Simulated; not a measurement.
# H2Br (doublet): one geometry, many settings at distance H1–H2 along a hydrogen transfer = 1.176 Å

Aim: run H2Br (doublet) at one geometry under a spread of methods and options, and see what each costs and gives.

Computed with an electronic-structure code, Gaussian basis. Level: the settings change from run to run.

8 further runs of the same task are left out: 8 that didn't finish.

**1. The system**

The geometry derives from fragments relaxed apart (PBE0/def2-TZVP) and kept rigid, so it is no stationary point. A hydrogen atom is moved between rigid fragments. No spin-orbit coupling is included. The filled d shell of Br may be among the frozen orbitals whatever the setting's name suggests; the logs give the count.

3 atoms, charge 0, spin multiplicity 2.

Atoms are counted from 1 here; the program's logs count them from 0.

Bond lengths: H2–Br3 1.703 Å.

**2. CCSD on ROHF/6-31G**

File in.yaml:

```yaml
crystal:
  periodic: [false, false, false]
  atoms:
    - {symbol: H, position_ang: [0.000000, 0.000000, -1.351667]}
    - {symbol: H, position_ang: [0.000000, 0.000000, -0.175667]}
    - {symbol: Br, position_ang: [0.000000, 0.000000, 1.527333]}
basis:
  gaussian: {orbitals: 6-31G}
magnetization: {spin_polarized: false, initial_magnetization: 1}
correlation: {method: ccsd, electrons: all}
```

Run with:

```bash
$ dft run in.yaml --threads 1 --pin off --events-out ev --progress --plain --max-ram 2393MiB
```

Output:

```text
Functional definition: HF
  name "HF"
  cite "Fock, Z. Phys. 61, 126 (1930) doi:10.1007/BF01340294"
  parent pbe
  exchange = exact_x
  correlation = 0
323 factors; integrals over basis functions are off by at most 7.9e-4 eV
mean field evaluation 1: about -70016.9152 eV, gradient 8.9e0 eV
mean field evaluation 2: about -70016.9285 eV, gradient 9.0e0 eV
mean field evaluation 4: about -70017.5029 eV, gradient 1.4e0 eV
mean field evaluation 8: about -70017.5323 eV, gradient 4.8e-1 eV
mean field evaluation 16: about -70017.5513 eV, gradient 1.1e-6 eV
mean field evaluation 32: about -70016.2399 eV, gradient 5.6e-7 eV
mean field evaluation 64: about -70016.2107 eV, gradient 4.0e0 eV
mean field evaluation 96: about -70017.5510 eV, gradient 7.8e-2 eV
mean field evaluation 128: about -70016.2171 eV, gradient 1.9e-1 eV
mean field -70017.55132108 eV, -2573.0975514487 hartree, gradient 1.1e-6 eV, S^2 0.750000; 3 other end points of the search recorded, 0 dependent functions left out
determinant -70017.55132108 eV, -2573.0975514487 hartree, with singles and doubles -70024.22631458 eV, -2573.3428529356 hartree
determinant -70016.23991642 eV, -2573.0493582164 hartree, with singles and doubles -70022.63451631 eV, -2573.2843554280 hartree
reference -70017.55132108 eV, -2573.0975514487 hartree; 19, 18 occupied and 14, 15 virtual orbitals, 323 factors
second order -6.50399798 eV of doubles, -0.10917092 eV of singles
cycle   1  -6.67114414 eV  change    3.8e-3 eV  update   5.6e-4
cycle   2  -6.67173252 eV  change   -5.9e-4 eV  update   2.6e-4
cycle   3  -6.67141418 eV  change    3.2e-4 eV  update   1.1e-4
cycle   4  -6.67137574 eV  change    3.8e-5 eV  update   5.1e-5
cycle   5  -6.67150751 eV  change   -1.3e-4 eV  update   2.5e-5
cycle   6  -6.67153568 eV  change   -2.8e-5 eV  update   1.0e-5
Total energy: -70024.22285676 eV, -2573.3427258629 hartree
```

It took 1.8 s on 1 thread of Arm Neoverse V2, shared host.

From the report: correlation -6.6715 eV; T1 0.019; largest double amplitude 0.13.

**3. CASSCF(9,5)/6-31G**

Changes to in.yaml since step 2:

```diff
@@ -9,2 +9,2 @@
 magnetization: {spin_polarized: false, initial_magnetization: 1}
-correlation: {method: ccsd, electrons: all}
+correlation: {active_space: {window: {electrons: 9, orbitals: 5}, states: [{multiplicity: 2, weights: [1, 0.5, 0.5]}], root: 2}}
```

Launched as before.

Output:

```text
Functional definition: HF
  name "HF"
  cite "Fock, Z. Phys. 61, 126 (1930) doi:10.1007/BF01340294"
  parent pbe
  exchange = exact_x
  correlation = 0
495 factors; integrals over basis functions are off by at most 8.0e-8 eV
mean field evaluation 1: about -70016.9288 eV, gradient 9.0e0 eV
mean field evaluation 2: about -70016.9307 eV, gradient 9.0e0 eV
mean field evaluation 4: about -70017.5024 eV, gradient 1.4e0 eV
mean field evaluation 8: about -70017.5484 eV, gradient 2.8e-1 eV
mean field evaluation 16: about -70012.8823 eV, gradient 2.5e1 eV
mean field evaluation 32: about -70017.5468 eV, gradient 5.1e-1 eV
mean field -70017.55148092 eV, -2573.0975573228 hartree, gradient 8.7e-7 eV, S^2 0.750000; 3 other end points of the search recorded, 0 dependent functions left out
reference -70017.55148092 eV, -2573.0975573228 hartree; 19, 18 occupied and 14, 15 virtual orbitals, 495 factors
state -70017.18426468 eV, -2573.0840623750 hartree
state -70016.16974575 eV, -2573.0467794918 hartree
state -70016.16974575 eV, -2573.0467794918 hartree
Total energy: -70016.16974575 eV, -2573.0467794918 hartree
```

It took 0.93 s on 1 thread of Arm Neoverse V2, shared host.

From the report: 5 determinants; active occupations (of the averaged states) 2.00, 2.00, 1.75, 1.75, 1.50.

**4. CCSD(T) on UHF/6-31G**

File in.yaml:

```yaml
crystal:
  periodic: [false, false, false]
  atoms:
    - {symbol: H, position_ang: [0.000000, 0.000000, -1.351667]}
    - {symbol: H, position_ang: [0.000000, 0.000000, -0.175667]}
    - {symbol: Br, position_ang: [0.000000, 0.000000, 1.527333]}
basis:
  gaussian: {orbitals: 6-31G}
magnetization: {spin_polarized: true, initial_magnetization: 1}
hamiltonian: {pseudopotentials: {relativity: scalar}}
correlation: {method: ccsd_t, electrons: all}
```

The command is unchanged.

Output, shortened:

```text
Functional definition: HF
  name "HF"
  cite "Fock, Z. Phys. 61, 126 (1930) doi:10.1007/BF01340294"
  parent pbe
[...]
326 factors; integrals over basis functions are off by at most 6.5e-4 eV
[...]
mean field -70700.61810958 eV, -2598.1997929271 hartree, gradient 4.3e-6 eV, S^2 0.836034; 1 other end points of the search recorded, 0 dependent functions left out
determinant -70700.61810958 eV, -2598.1997929271 hartree, with singles and doubles -70706.90934737 eV, -2598.4309916513 hartree
determinant -70699.02861281 eV, -2598.1413799980 hartree, with singles and doubles -70705.35711239 eV, -2598.3739480678 hartree
reference -70700.61810958 eV, -2598.1997929271 hartree; 19, 18 occupied and 14, 15 virtual orbitals, 326 factors
second order -6.23468145 eV of doubles, -0.00000000 eV of singles
cycle   1  -6.28963142 eV  change    1.6e-3 eV  update   1.1e-3
[...]
cycle   6  -6.29047768 eV  change   -1.6e-5 eV  update   8.2e-6
perturbative correction -0.05792402 eV, -0.0021286683 hartree
Total energy: -70706.96651128 eV, -2598.4330923864 hartree
Relativity: scalar
```

Run time: 2 s. Hardware: 1 thread of Arm Neoverse V2, shared host.

From the report: ⟨S²⟩ of the determinant 0.836 (pure doublet: 0.75); correlation -6.3484 eV; T1 0.010; largest double amplitude 0.13.

**5. CCSDT on UHF/aug-cc-pVDZ**

File in.yaml:

```yaml
crystal:
  periodic: [false, false, false]
  atoms:
    - {symbol: H, position_ang: [0.000000, 0.000000, -1.351667]}
    - {symbol: H, position_ang: [0.000000, 0.000000, -0.175667]}
    - {symbol: Br, position_ang: [0.000000, 0.000000, 1.527333]}
basis:
  gaussian: {orbitals: aug-cc-pVDZ, fitting: {mean_field: def2-universal-jkfit}}
magnetization: {spin_polarized: true, initial_magnetization: 1}
correlation: {method: ccsdt, electrons: outside_noble_gas}
accuracy: high
scf: {lower_state_search: off}
```

Launched as before.

Output, shortened:

```text
Functional definition: HF
  name "HF"
  cite "Fock, Z. Phys. 61, 126 (1930) doi:10.1007/BF01340294"
  parent pbe
[...]
302 factors; integrals over basis functions are off by at most 4.9e-1 eV
[...]
mean field -70027.19481616 eV, -2573.4519433565 hartree, gradient 1.5e-8 eV, S^2 0.826685; 0 other end points of the search recorded, 0 dependent functions left out
14 core orbitals not correlated: weight in the atoms' cores, before any rotation towards them, 1.000 or more for the frozen orbitals, at most 0.000 for the correlated occupied ones
reference -70027.19481616 eV, -2573.4519433565 hartree; 5, 4 occupied and 35, 36 virtual orbitals, 302 factors
second order -3.75325895 eV of doubles, -0.00000000 eV of singles
cycle   1  -4.15502597 eV  change   -4.0e-1 eV  update   6.3e-2
[...]
cycle  25  -4.51365096 eV  change   2.1e-10 eV  update  5.8e-10
Total energy: -70031.70846712 eV, -2573.6178169698 hartree
Checks for a lower state left out: stability, starts, cluster_reference, orbital_swaps, neighbouring_geometries, increment
```

Run time: 10 s. Hardware: 1 thread of Arm Neoverse V2, shared host.

From the report: ⟨S²⟩ of the determinant 0.827 (pure doublet: 0.75); correlation -4.5137 eV; T1 0.022; largest double amplitude 0.10.

**6. All runs side by side**

```tsv
level	correlated	functions	energy (eV)	time
CCSD on ROHF/6-31G	all	33	-70024.2229	1.8 s
CASSCF(9,5)/6-31G (excited root 2 of an average)		33	-70016.1697	0.93 s
CCSD(T) on UHF/6-31G (relativity set)	all	33	-70706.9665	2 s
CCSDT on UHF/aug-cc-pVDZ	outside noble gas	54	-70031.7085	10 s
```

**7. What came out**

| quantity | value |
| --- | --- |
| runs | 4 |
| quickest | CASSCF(9,5)/6-31G (excited root 2 of an average), 0.93 s |
| slowest | CCSDT on UHF/aug-cc-pVDZ, 10 s |

In words: Total energies in different bases, with other cores or another treatment of relativity can't be set against each other. CCSDT on UHF/aug-cc-pVDZ took 11 times as long as CASSCF(9,5)/6-31G (excited root 2 of an average); the jobs differ in more than the method.
